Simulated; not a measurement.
**N₂ on a Cu(111) slab cut from the Fm-3m phase: a probe moved over the surface at fixed height**

Aim: map the energy of N₂ on a Cu(111) slab cut from the Fm-3m phase (12 atoms of substrate and one adsorbate in a 2 × 2 cell) over two coordinates, and find its wells, ridges and stiffness.

Computed with an electronic-structure code (DFT PBE+D3(BJ), scalar-relativistic, plane waves, PAW, unless a step's input says otherwise).

2 further runs of the same task are left out: 2 set aside as unsound or not needed. Runs told in other sessions of the task aren't counted.

### Step 1. The starting structure

It takes space group Fm-3m (No. 225, cubic). Conventional cell: a = 3.563 Å, b = 3.563 Å, c = 3.563 Å, α = 90.00°, β = 90.00°, γ = 90.00°. Cu (site symmetry m-3m) is surrounded by 12 Cu at 2.52 Å.

As a file:

```cif
data_structure
_symmetry_space_group_name_H-M 'Fm-3m'
_symmetry_Int_Tables_number 225
_cell_length_a 3.5634
_cell_length_b 3.5634
_cell_length_c 3.5634
_cell_angle_alpha 90.000
_cell_angle_beta 90.000
_cell_angle_gamma 90.000
_cell_volume 45.25
loop_
_atom_site_label
_atom_site_type_symbol
_atom_site_symmetry_multiplicity
_atom_site_Wyckoff_symbol
_atom_site_fract_x
_atom_site_fract_y
_atom_site_fract_z
_atom_site_occupancy
Cu1 Cu 4 a 0.00000 0.00000 0.00000 1
```

This cell was relaxed beforehand with the same method: volume 11.31 Å³/atom, gap on the mesh none (metal).

### Step 2. Setting up the map

Atoms count from 1 in the order of the input.

N2 is moved over the surface cell at a fixed height above a rigid substrate; the origin of the map has the adsorbate above Cu9; the height is held at 3.60 Å.

First coordinate, position of N13 along the first surface vector, from above Cu9: 6 values from 0.000 to 0.833, periodic. Second coordinate, position of N13 along the second surface vector, from above Cu9: 6 values from 0.000 to 0.833, periodic.

Nothing else is relaxed. Points are written as (first, second).

The two vectors of the plane (Å): (2.520, 0.000, 0.000); (-1.260, 2.182, 0.000).

Below, 8 of the grid's runs; all are launched alike.

### Step 3. Point (0/6, 0/6) of the map's two axes

The cell repeats along c, and a dipole correction in the vacuum removes the field between the copies.

The input, input.yaml:

```yaml
crystal:
  lattice:
    - [5.0393684011, 0.0, 0.0]
    - [-2.5196842005, 4.3642210544, 0.0]
    - [0.0, 0.0, 22.8221943999]
  atoms:
    - { symbol: Cu, position: [0.3333333333, 0.1666666667, 0.1752679839] }
    - { symbol: Cu, position: [0.3333333333, 0.6666666667, 0.1752679839] }
    - { symbol: Cu, position: [0.8333333333, 0.1666666667, 0.1752679839] }
    - { symbol: Cu, position: [0.8333333333, 0.6666666667, 0.1752679839] }
    - { symbol: Cu, position: [0.1666666667, 0.3333333333, 0.2655783499] }
    - { symbol: Cu, position: [0.1666666667, 0.8333333333, 0.2655783499] }
    - { symbol: Cu, position: [0.6666666667, 0.3333333333, 0.2655783499] }
    - { symbol: Cu, position: [0.6666666667, 0.8333333333, 0.2655783499] }
    - { symbol: Cu, position: [0.0, 0.0, 0.3558901593] }
    - { symbol: Cu, position: [0.0, 0.5, 0.3558901593] }
    - { symbol: Cu, position: [0.5, 0.0, 0.3558901593] }
    - { symbol: Cu, position: [0.5, 0.5, 0.3558901593] }
    - { symbol: "N", position: [0.0, 0.0, 0.5136313448] }
    - { symbol: "N", position: [0.0, 0.0, 0.5618300403] }
basis:
  ecutwfc: 420
kpoints:
  mp_grid: { grid: [6, 6, 1] }
hamiltonian:
  xc: pbe
  dispersion: d3bj
scf:
  occupations: { method: gaussian, width: 0.1 }
output:
  forces: true
  eigenvalues: true
efield:
  axis: 3
  dipole_correction: true
  ramp_width: 0.04
```

Command:

```console
$ dft run input.yaml --threads 4 --pin off --max-ram 12288MiB --backend cpu --events-out ev --progress --plain --runs-dir out
```

The program printed (excerpt; [...] marks lines left out):

```text
Warning: RAYON_NUM_THREADS=4 ignored (pool sized by the plan → 4); use --threads N
[...]
Pseudopotentials: kind: paw
Pseudopotential: Cu, paw, valence charge 19, recommended cutoff 420 eV (normal), Cu.paw
Pseudopotential: N, paw, valence charge 5, recommended cutoff 420 eV (normal), N.paw
Functional definition: PBE
[...]
Crystal: 14 atoms, lattice volume = 501.927 Å³
Basis set: ecut = 420 eV, 9863 PW (Γ), exchange–correlation on 72×72×320 points (8 copies of the dense FFT grid, shifted against one another)
Bands: 143, of which v1, the nominal top of the filled ones, is band 119 counted from 1 (118 counted from 0)
Symmetry: 6 space group operations
Space group: P3m1 (ITA 156), of the structure as read, at distance tolerance 7.9e-5 Å
k-points: 7 of 36 (time reversal used)
[...]
SCF iter   1: F=—  HF=-80271.149364 eV  |F-HF|=—  |Δ(HF+E_count)|=         —  Δρ=3.19e-3  dr2=1.76e-1  ethr=1.77e-3  p=-0.102 e·Å  D=-3.68e-2 V/Å  ΔV_dip=0.84 eV  dr2_dipole=3.54e-2  V_vac-E_F(+/−)=5.56/4.72 eV  ⟨swp⟩=7.7  Hψ=4518  notcnv=0  defer=50
[...]
SCF iter  15: F=-80271.117562 eV  HF=-80271.117562 eV  |F-HF|=9.38e-8  |Δ(HF+E_count)|=   8.26e-8  Δρ=2.11e-6  dr2=3.12e-8  ethr=4.20e-11  p=0.009 e·Å  D=3.39e-3 V/Å  ΔV_dip=-0.08 eV  dr2_dipole=3.40e-9  V_vac-E_F(+/−)=4.73/4.81 eV  ⟨swp⟩=15.6  Hψ=4807  notcnv=0
[...]
SCF converged after 15 iterations
Free energy (F): -80271.117562 eV
[...]
E sigma→0 (E₀):  -80271.081371 eV
Entropy (-TS):   -0.072383 eV (-5.170 meV/atom)
Fermi energy:    1.792908 eV
Dipole field:    D = 0.003441 V/Å  (p = 0.009545 e·Å, saw-weighted, corrected)
Work function:   Φ+ = 4.7342 eV   Φ− = 4.8128 eV
Levels:          The Fermi level and band energies are counted from a zero that moves with the ramp; work functions are not
[...]
--- Forces (eV/Å), atoms counted from 1 ---
  atom   1  Cu     0.00103100     0.00059525    -0.02822232
  atom   2  Cu    -0.00000000    -0.00000000    -0.02310220
  atom   3  Cu    -0.00103100     0.00059525    -0.02822232
  atom   4  Cu    -0.00000000    -0.00119050    -0.02822232
  atom   5  Cu    -0.00000000    -0.00377312     0.00192340
  atom   6  Cu    -0.00326762     0.00188656     0.00192340
  atom   7  Cu     0.00000000    -0.00000000     0.00205036
  atom   8  Cu     0.00326762     0.00188656     0.00192340
[...]
--- Band table (eV; the first three rows and the last of 7) ---
[...]
```

Wall time 7.6 s (4 threads of Intel Xeon 6975P-C (Granite Rapids), shared host); peak memory 1.7 GiB.

Read from this run: work function 4.73 eV (top face), 4.81 eV (bottom face); dipole along +c 0.010 e·Å per cell.

### Step 4. Point (2/6, 4/6) of the map's two axes

input.yaml, as its differences from that of step 3:

```diff
@@ -18,4 +18,4 @@
     - { symbol: Cu, position: [0.5, 0.5, 0.3558901593] }
-    - { symbol: "N", position: [0.0, 0.0, 0.5136313448] }
-    - { symbol: "N", position: [0.0, 0.0, 0.5618300403] }
+    - { symbol: "N", position: [0.1666666667, 0.3333333333, 0.5136313448] }
+    - { symbol: "N", position: [0.1666666667, 0.3333333333, 0.5618300403] }
 basis:
```

Command:

```console
$ dft run input.yaml --threads 4 --pin off --max-ram 12288MiB --backend cpu --events-out ev --progress --plain --runs-dir out
```

The program printed (excerpt; [...] marks lines left out):

```text
[...]
SCF converged after 14 iterations
Free energy (F): -80271.115393 eV
[...]
E sigma→0 (E₀):  -80271.079174 eV
Entropy (-TS):   -0.072436 eV (-5.174 meV/atom)
Fermi energy:    1.789690 eV
Dipole field:    D = 0.003139 V/Å  (p = 0.008707 e·Å, saw-weighted, corrected)
Work function:   Φ+ = 4.7419 eV   Φ− = 4.8135 eV
Levels:          The Fermi level and band energies are counted from a zero that moves with the ramp; work functions are not
[...]
--- Forces (eV/Å), atoms counted from 1 ---
  atom   1  Cu     0.00114437    -0.00066070    -0.02812196
  atom   2  Cu     0.00000000     0.00132141    -0.02812196
  atom   3  Cu    -0.00114437    -0.00066070    -0.02812196
  atom   4  Cu     0.00000000    -0.00000000    -0.02511266
  atom   5  Cu     0.00000000    -0.00000000     0.00289410
  atom   6  Cu     0.00038999     0.00022516     0.00142242
  atom   7  Cu    -0.00000000    -0.00045032     0.00142242
  atom   8  Cu    -0.00038999     0.00022516     0.00142242
[...]
--- Band table (eV; the first three rows and the last of 7) ---
[...]
```

Run time: 7.3 s. Hardware: 4 threads of Intel Xeon 6975P-C (Granite Rapids), shared host; peak memory 1.7 GiB.

Read from this run: work function 4.74 eV (top face), 4.81 eV (bottom face); dipole along +c 0.009 e·Å per cell.

### Step 5. Grid point (4/6, 2/6) of the map's two axes

input.yaml, as its differences from that of step 4:

```diff
@@ -18,4 +18,4 @@
     - { symbol: Cu, position: [0.5, 0.5, 0.3558901593] }
-    - { symbol: "N", position: [0.1666666667, 0.3333333333, 0.5136313448] }
-    - { symbol: "N", position: [0.1666666667, 0.3333333333, 0.5618300403] }
+    - { symbol: "N", position: [0.3333333333, 0.1666666667, 0.5136313448] }
+    - { symbol: "N", position: [0.3333333333, 0.1666666667, 0.5618300403] }
 basis:
```

Command:

```console
$ dft run input.yaml --threads 4 --pin off --max-ram 12288MiB --backend cpu --events-out ev --progress --plain --runs-dir out
```

The program printed (excerpt; [...] marks lines left out):

```text
Warning: RAYON_NUM_THREADS=4 ignored (pool sized by the plan → 4); use --threads N
[...]
[... 4 set-up lines as earlier in the session ...]
[...]
Crystal: 14 atoms, lattice volume = 501.927 Å³
Basis set: ecut = 420 eV, 9863 PW (Γ), exchange–correlation on 72×72×320 points (8 copies of the dense FFT grid, shifted against one another)
Bands: 143, of which v1, the nominal top of the filled ones, is band 119 counted from 1 (118 counted from 0)
[... 2 set-up lines as earlier in the session ...]
k-points: 7 of 36 (time reversal used)
[...]
SCF converged after 14 iterations
Free energy (F): -80271.115454 eV
[...]
E sigma→0 (E₀):  -80271.079233 eV
Entropy (-TS):   -0.072442 eV (-5.174 meV/atom)
Fermi energy:    1.789497 eV
Dipole field:    D = 0.003124 V/Å  (p = 0.008666 e·Å, saw-weighted, corrected)
Work function:   Φ+ = 4.7423 eV   Φ− = 4.8136 eV
Levels:          The Fermi level and band energies are counted from a zero that moves with the ramp; work functions are not
[...]
--- Forces (eV/Å), atoms counted from 1 ---
  atom   1  Cu     0.00000000    -0.00000000    -0.03252694
  atom   2  Cu     0.00038602     0.00022287    -0.02553545
  atom   3  Cu    -0.00000000    -0.00044574    -0.02553545
  atom   4  Cu    -0.00038602     0.00022287    -0.02553545
  atom   5  Cu     0.00324275    -0.00187220     0.00255686
  atom   6  Cu     0.00000000     0.00374441     0.00255686
  atom   7  Cu    -0.00324275    -0.00187220     0.00255686
  atom   8  Cu     0.00000000     0.00000000    -0.00054928
[...]
--- Band table (eV; the first three rows and the last of 7) ---
[...]
```

Wall time 7.2 s (4 threads of Intel Xeon 6975P-C (Granite Rapids), shared host); peak memory 1.7 GiB.

This gives work function 4.74 eV (top face), 4.81 eV (bottom face); dipole along +c 0.009 e·Å per cell.

### Step 6. Changed: ecutwfc 250 eV, xc rpbe

input.yaml, as its differences from that of step 5:

```diff
@@ -21,3 +21,3 @@
 basis:
-  ecutwfc: 420
+  ecutwfc: "250 eV"
 kpoints:
@@ -25,3 +25,3 @@
 hamiltonian:
-  xc: pbe
+  xc: rpbe
   dispersion: d3bj
```

Command:

```console
$ dft run input.yaml --threads 4 --pin off --max-ram 12288MiB --backend cpu --events-out ev --progress --plain --runs-dir out
```

The program printed (excerpt; [...] marks lines left out):

```text
Warning: basis.ecutwfc = 250 eV is below the records' recommended 420 eV, and the density's cutoff is lower with it unless basis.ecutrho_ratio is high enough to keep the records' density cutoff: compare with a run at a higher cutoff
Warning: RAYON_NUM_THREADS=4 ignored (pool sized by the plan → 4); use --threads N
[...]
[... 3 set-up lines as earlier in the session ...]
Functional definition: RPBE
[...]
Crystal: 14 atoms, lattice volume = 501.927 Å³
Basis set: ecut = 250 eV, 4559 PW (Γ), exchange–correlation on 54×54×240 points (8 copies of the dense FFT grid, shifted against one another)
Bands: 143, of which v1, the nominal top of the filled ones, is band 119 counted from 1 (118 counted from 0)
[... 2 set-up lines as earlier in the session ...]
k-points: 7 of 36 (time reversal used)
[...]
WARN: efield: at this solve's end the planar-averaged density reaches 1.82e-4 e/Å³ inside the ramp window [0.8047, 0.9324] (bound 1e-5 e/Å³), and -1.34e-4 e/Å³ on another of its planes; by the running means of the window's planes the mean density over a ramp is at most 6.51e-5 e/Å³, which [...]
SCF converged after 16 iterations
Free energy (F): -80328.389996 eV
[...]
E sigma→0 (E₀):  -80328.356236 eV
Entropy (-TS):   -0.067519 eV (-4.823 meV/atom)
Fermi energy:    1.886326 eV
Dipole field:    D = -0.000998 V/Å  (p = -0.002769 e·Å, saw-weighted, corrected)
Work function:   Φ+ = 4.6408 eV   Φ− = 4.6196 eV
Levels:          The Fermi level and band energies are counted from a zero that moves with the ramp; work functions are not
[...]
--- Forces (eV/Å), atoms counted from 1 ---
  atom   1  Cu     0.00000000    -0.00000000     0.72516622
  atom   2  Cu     0.00027594     0.00015931     0.73049425
  atom   3  Cu    -0.00000000    -0.00031863     0.73049425
  atom   4  Cu    -0.00027594     0.00015931     0.73049425
  atom   5  Cu     0.00318776    -0.00184046     0.00237216
  atom   6  Cu     0.00000000     0.00368091     0.00237216
  atom   7  Cu    -0.00318776    -0.00184046     0.00237216
  atom   8  Cu     0.00000000     0.00000000     0.00083945
[...]
--- Band table (eV; the first three rows and the last of 7) ---
[...]
```

Wall time 4.2 s (4 threads of Intel Xeon 6975P-C (Granite Rapids), shared host); peak memory 0.99 GiB.

```
    run     ending   energy change  gap (eV)  force (eV/Å)  cycles   time
 step 5  converged               -      0.00          0.36      14  7.2 s
variant  converged  not comparable      0.00          0.73      16  4.2 s
```

A change of functional puts the total energy on another scale; the largest force goes from 0.36 to 0.73 eV/Å. The cutoff changed too. The cutoff is under what these potentials recommend, as the log warns, so basis error is mixed in. Cost: 16 SCF cycles against 14, 4.2 s against 7.2 s.

### Step 7. Grid point (0/6, 1/6) of the map's two axes

input.yaml, as its differences from that of step 5:

```diff
@@ -18,4 +18,4 @@
     - { symbol: Cu, position: [0.5, 0.5, 0.3558901593] }
-    - { symbol: "N", position: [0.3333333333, 0.1666666667, 0.5136313448] }
-    - { symbol: "N", position: [0.3333333333, 0.1666666667, 0.5618300403] }
+    - { symbol: "N", position: [0.0, 0.0833333333, 0.5136313448] }
+    - { symbol: "N", position: [0.0, 0.0833333333, 0.5618300403] }
 basis:
```

Command:

```console
$ dft run input.yaml --threads 4 --pin off --max-ram 12288MiB --backend cpu --events-out ev --progress --plain --runs-dir out
```

The program printed (excerpt; [...] marks lines left out):

```text
[...]
SCF converged after 15 iterations
Free energy (F): -80271.117090 eV
[...]
E sigma→0 (E₀):  -80271.080893 eV
Entropy (-TS):   -0.072395 eV (-5.171 meV/atom)
Fermi energy:    1.792181 eV
Dipole field:    D = 0.003376 V/Å  (p = 0.009365 e·Å, saw-weighted, corrected)
Work function:   Φ+ = 4.7360 eV   Φ− = 4.8130 eV
Levels:          The Fermi level and band energies are counted from a zero that moves with the ramp; work functions are not
[...]
--- Forces (eV/Å), atoms counted from 1 ---
  atom   1  Cu     0.00110975     0.00023232    -0.02801972
  atom   2  Cu    -0.00026836     0.00055312    -0.02358799
  atom   3  Cu    -0.00108258     0.00037528    -0.02971299
  atom   4  Cu     0.00011279    -0.00100387    -0.02682347
  atom   5  Cu    -0.00072378    -0.00363964     0.00247104
  atom   6  Cu    -0.00251417     0.00185404     0.00117890
  atom   7  Cu     0.00069697    -0.00078881     0.00206531
  atom   8  Cu     0.00246879     0.00266101     0.00195891
[...]
--- Band table (eV; the first three rows and the last of 20) ---
[...]
```

Run time: 20 s. Hardware: 4 threads of Intel Xeon 6975P-C (Granite Rapids), shared host; peak memory 2.1 GiB.

This gives work function 4.74 eV (top face), 4.81 eV (bottom face); dipole along +c 0.009 e·Å per cell.

### Step 8. Grid point (0/6, 3/6) of the map's two axes

input.yaml, as its differences from that of step 7:

```diff
@@ -18,4 +18,4 @@
     - { symbol: Cu, position: [0.5, 0.5, 0.3558901593] }
-    - { symbol: "N", position: [0.0, 0.0833333333, 0.5136313448] }
-    - { symbol: "N", position: [0.0, 0.0833333333, 0.5618300403] }
+    - { symbol: "N", position: [0.0, 0.25, 0.5136313448] }
+    - { symbol: "N", position: [0.0, 0.25, 0.5618300403] }
 basis:
```

Command:

```console
$ dft run input.yaml --threads 4 --pin off --max-ram 12288MiB --backend cpu --events-out ev --progress --plain --runs-dir out
```

The program printed (excerpt; [...] marks lines left out):

```text
[...]
SCF converged after 15 iterations
Free energy (F): -80271.115665 eV
[...]
E sigma→0 (E₀):  -80271.079449 eV
Entropy (-TS):   -0.072432 eV (-5.174 meV/atom)
Fermi energy:    1.789969 eV
Dipole field:    D = 0.003122 V/Å  (p = 0.008661 e·Å, saw-weighted, corrected)
Work function:   Φ+ = 4.7417 eV   Φ− = 4.8129 eV
Levels:          The Fermi level and band energies are counted from a zero that moves with the ramp; work functions are not
[...]
--- Forces (eV/Å), atoms counted from 1 ---
  atom   1  Cu     0.00088239    -0.00061563    -0.02619032
  atom   2  Cu    -0.00009196     0.00107199    -0.02619032
  atom   3  Cu    -0.00075250    -0.00043446    -0.03125535
  atom   4  Cu    -0.00014881    -0.00008591    -0.02547033
  atom   5  Cu    -0.00255950    -0.00147773     0.00282740
  atom   6  Cu    -0.00044353    -0.00025607     0.00020683
  atom   7  Cu     0.00252167    -0.00095715     0.00209619
  atom   8  Cu     0.00043192     0.00266241     0.00209619
[...]
--- Band table (eV; the first three rows and the last of 13) ---
[...]
```

Run time: 13 s. Hardware: 4 threads of Intel Xeon 6975P-C (Granite Rapids), shared host; peak memory 1.9 GiB.

Read from this run: work function 4.74 eV (top face), 4.81 eV (bottom face); dipole along +c 0.009 e·Å per cell.

### Step 9. Changing settings: ecutrho_ratio 12, accuracy high

input.yaml, as its differences from that of step 8:

```diff
@@ -22,2 +22,3 @@
   ecutwfc: 420
+  ecutrho_ratio: 12
 kpoints:
@@ -36 +37,2 @@
   ramp_width: 0.04
+accuracy: high
```

Command:

```console
$ dft run input.yaml --threads 4 --pin off --max-ram 12288MiB --backend cpu --events-out ev --progress --plain --runs-dir out
```

The program printed (excerpt; [...] marks lines left out):

```text
Warning: RAYON_NUM_THREADS=4 ignored (pool sized by the plan → 4); use --threads N
[...]
[... 4 set-up lines as earlier in the session ...]
[...]
Crystal: 14 atoms, lattice volume = 501.927 Å³
Basis set: ecut = 420 eV, 9863 PW (Γ), exchange–correlation on 144×144×600 points (8 copies of the dense FFT grid, shifted against one another)
Bands: 143, of which v1, the nominal top of the filled ones, is band 119 counted from 1 (118 counted from 0)
Symmetry: 2 space group operations
Space group: Cm (ITA 8), of the structure as read, at distance tolerance 7.9e-5 Å
k-points: 13 of 36 (time reversal used)
[...]
SCF converged after 16 iterations
Free energy (F): -80271.115647 eV
[...]
E sigma→0 (E₀):  -80271.079431 eV
Entropy (-TS):   -0.072433 eV (-5.174 meV/atom)
Fermi energy:    1.790007 eV
Dipole field:    D = 0.003108 V/Å  (p = 0.008620 e·Å, saw-weighted, corrected)
Work function:   Φ+ = 4.7417 eV   Φ− = 4.8126 eV
Levels:          The Fermi level and band energies are counted from a zero that moves with the ramp; work functions are not
[...]
--- Forces (eV/Å), atoms counted from 1 ---
  atom   1  Cu     0.00088185    -0.00061500    -0.02619252
  atom   2  Cu    -0.00009168     0.00107121    -0.02619252
  atom   3  Cu    -0.00075193    -0.00043413    -0.03125416
  atom   4  Cu    -0.00014906    -0.00008606    -0.02547677
  atom   5  Cu    -0.00255963    -0.00147780     0.00282721
  atom   6  Cu    -0.00044364    -0.00025614     0.00020650
  atom   7  Cu     0.00252183    -0.00095713     0.00209530
  atom   8  Cu     0.00043201     0.00266253     0.00209530
[...]
--- Band table (eV; the first three rows and the last of 13) ---
[...]
```

Run time: 17 s. Hardware: 4 threads of Intel Xeon 6975P-C (Granite Rapids), shared host; peak memory 2.9 GiB.

```
    run     ending  energy change  gap (eV)  force (eV/Å)  cycles  time
 step 8  converged              0      0.00          0.36      15  13 s
variant  converged   0.0 meV/atom      0.00          0.36      16  17 s
```

Changing the numerical grids and accuracy level hardly moves the energy: 0.0 meV/atom.

### Step 10. The run at (1/6, 2/6) of the map's two axes

input.yaml, as its differences from that of step 8:

```diff
@@ -18,4 +18,4 @@
     - { symbol: Cu, position: [0.5, 0.5, 0.3558901593] }
-    - { symbol: "N", position: [0.0, 0.25, 0.5136313448] }
-    - { symbol: "N", position: [0.0, 0.25, 0.5618300403] }
+    - { symbol: "N", position: [0.0833333333, 0.1666666667, 0.5136313448] }
+    - { symbol: "N", position: [0.0833333333, 0.1666666667, 0.5618300403] }
 basis:
```

Command:

```console
$ dft run input.yaml --threads 4 --pin off --max-ram 12288MiB --backend cpu --events-out ev --progress --plain --runs-dir out
```

The program printed (excerpt; [...] marks lines left out):

```text
[...]
SCF converged after 14 iterations
Free energy (F): -80271.116367 eV
[...]
E sigma→0 (E₀):  -80271.080160 eV
Entropy (-TS):   -0.072413 eV (-5.172 meV/atom)
Fermi energy:    1.791050 eV
Dipole field:    D = 0.003282 V/Å  (p = 0.009103 e·Å, saw-weighted, corrected)
Work function:   Φ+ = 4.7385 eV   Φ− = 4.8134 eV
Levels:          The Fermi level and band energies are counted from a zero that moves with the ramp; work functions are not
[...]
--- Forces (eV/Å), atoms counted from 1 ---
  atom   1  Cu     0.00116047    -0.00007146    -0.02910118
  atom   2  Cu     0.00000000     0.00103950    -0.02462285
  atom   3  Cu    -0.00116047    -0.00007146    -0.02910118
  atom   4  Cu    -0.00000000    -0.00073245    -0.02583202
  atom   5  Cu    -0.00000000    -0.00294928     0.00275710
  atom   6  Cu    -0.00165712     0.00205170     0.00134941
  atom   7  Cu    -0.00000000    -0.00105239     0.00200255
  atom   8  Cu     0.00165712     0.00205170     0.00134941
[...]
--- Band table (eV; the first three rows and the last of 13) ---
[...]
```

Run time: 13 s. Hardware: 4 threads of Intel Xeon 6975P-C (Granite Rapids), shared host; peak memory 1.9 GiB.

From the log: work function 4.74 eV (top face), 4.81 eV (bottom face); dipole along +c 0.009 e·Å per cell.

[end of part 1 of 2]
